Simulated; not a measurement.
# LaCuIr4: a trial structure relaxed

The task: take a trial cell of LaCuIr4 to zero force and stress.

Program: an electronic-structure code. Level of theory: DFT PBE, scalar-relativistic, plane waves, PAW. These are calculated values, not measurements.

### Step 1. The structure to begin with

The structure is cubic, space group F-43m (No. 216). The conventional cell has a = 7.255 Å, b = 7.255 Å, c = 7.255 Å, α = 90.00°, β = 90.00°, γ = 90.00°. La (site symmetry -43m) is surrounded by 12 Ir at 3.01 Å and 4 Cu at 3.14 Å. Cu (site symmetry -43m) is surrounded by 12 Ir at 3.01 Å and 4 La at 3.14 Å. Ir (site symmetry 3m) has 6 Ir at 2.56 to 2.57 Å and 3 Cu at 3.01 Å and 3 La at 3.01 Å in its first shell of neighbours.

As a file:

```
La Cu Ir
1.0
     0.00000    3.62769    3.62769
     3.62769    0.00000    3.62769
     3.62769    3.62769    0.00000
La Cu Ir
1 1 4
Cartesian
  5.4415 5.4415 5.4415
  0.0000 0.0000 0.0000
  4.5363 4.5363 2.7190
  2.7190 4.5363 4.5363
  2.7190 2.7190 2.7190
  4.5363 2.7190 4.5363
```

Recipe of the guess: species swapped into a database cell of LuInCo4 (F-43m, No. 216), with La on the Lu sites, Cu on the In sites and Ir on the Co sites. Lengths come from tabulated atomic sizes and are only a guess.

### Step 2. Probe: one point on a coarse mesh

The input, input.yaml:

```yaml
crystal:
  lattice:
    - [0.0, 3.62768652, 3.62768652]
    - [3.62768652, 0.0, 3.62768652]
    - [3.62768652, 3.62768652, 0.0]
  atoms:
    - { symbol: La, position: [0.75, 0.75, 0.75] }
    - { symbol: Cu, position: [0.0, 0.0, 0.0] }
    - { symbol: Ir, position: [0.374762, 0.374762, 0.875714] }
    - { symbol: Ir, position: [0.875714, 0.374762, 0.374762] }
    - { symbol: Ir, position: [0.374762, 0.374762, 0.374762] }
    - { symbol: Ir, position: [0.374762, 0.875714, 0.374762] }
basis:
  ecutwfc: 420
kpoints:
  mp_grid: { grid: [4, 4, 4] }
hamiltonian:
  xc: pbe
scf:
  occupations: { method: gaussian, width: 0.1 }
  lower_state_search: "off"
output:
  forces: true
  stress: true
  eigenvalues: true
```

Started as:

```sh
$ dft run input.yaml --threads 1 --pin off --max-ram 2560MiB --backend cpu --events-out ev --progress --plain --runs-dir out
```

Output, cut to the lines that bear on the results:

```text
Warning: RAYON_NUM_THREADS=1 ignored (pool sized by the plan → 1); use --threads N
[...]
Pseudopotentials: kind: paw
Pseudopotential: La, paw, valence charge 11, recommended cutoff 420 eV (normal), La.paw
Pseudopotential: Cu, paw, valence charge 19, recommended cutoff 420 eV (normal), Cu.paw
Pseudopotential: Ir, paw, valence charge 17, recommended cutoff 420 eV (normal), Ir.paw
Functional definition: PBE
[...]
Crystal: 6 atoms, lattice volume = 95.482 Å³
Basis set: ecut = 420 eV, 1837 PW (Γ), exchange–correlation on 72×72×72 points (8 copies of the dense FFT grid, shifted against one another)
Bands: 59, of which v1, the nominal top of the filled ones, is band 49 counted from 1 (48 counted from 0)
[...]
SCF converged after 8 iterations
Free energy (F): -60616.263571 eV
[...]
E sigma→0 (E₀):  -60616.246568 eV
Entropy (-TS):   -0.034006 eV (-5.668 meV/atom)
Fermi energy:    20.982710 eV
[...]
--- Forces (eV/Å), atoms counted from 1 ---
  atom   1  La    -0.00000000     0.00000000    -0.00000000
  atom   2  Cu     0.00000000    -0.00000000    -0.00000000
  atom   3  Ir     0.05745237     0.05745237    -0.05745237
  atom   4  Ir    -0.05745237     0.05745237     0.05745237
  atom   5  Ir    -0.05745237    -0.05745237    -0.05745237
  atom   6  Ir     0.05745237    -0.05745237     0.05745237
[...]
--- Stress (GPa, compression-positive) ---
       27.777780       0.000000       0.000000
        0.000000      27.777780      -0.000000
        0.000000      -0.000000      27.777780
  P = ⅓ Tr σ = 27.7778 GPa (277.778 kbar)
--- Band table (eV; the first three rows and the last of 8) ---
[...]
```

Run time: 2.3 s. Hardware: 1 thread of Intel Xeon 6975P-C (Granite Rapids), shared host; peak memory 0.44 GiB.

From the probe: pressure 27.8 GPa, largest force 0.10 eV/Å, gap on this mesh none (metal). A cheap, loose relaxation comes first.

[end of part 1 of 4]
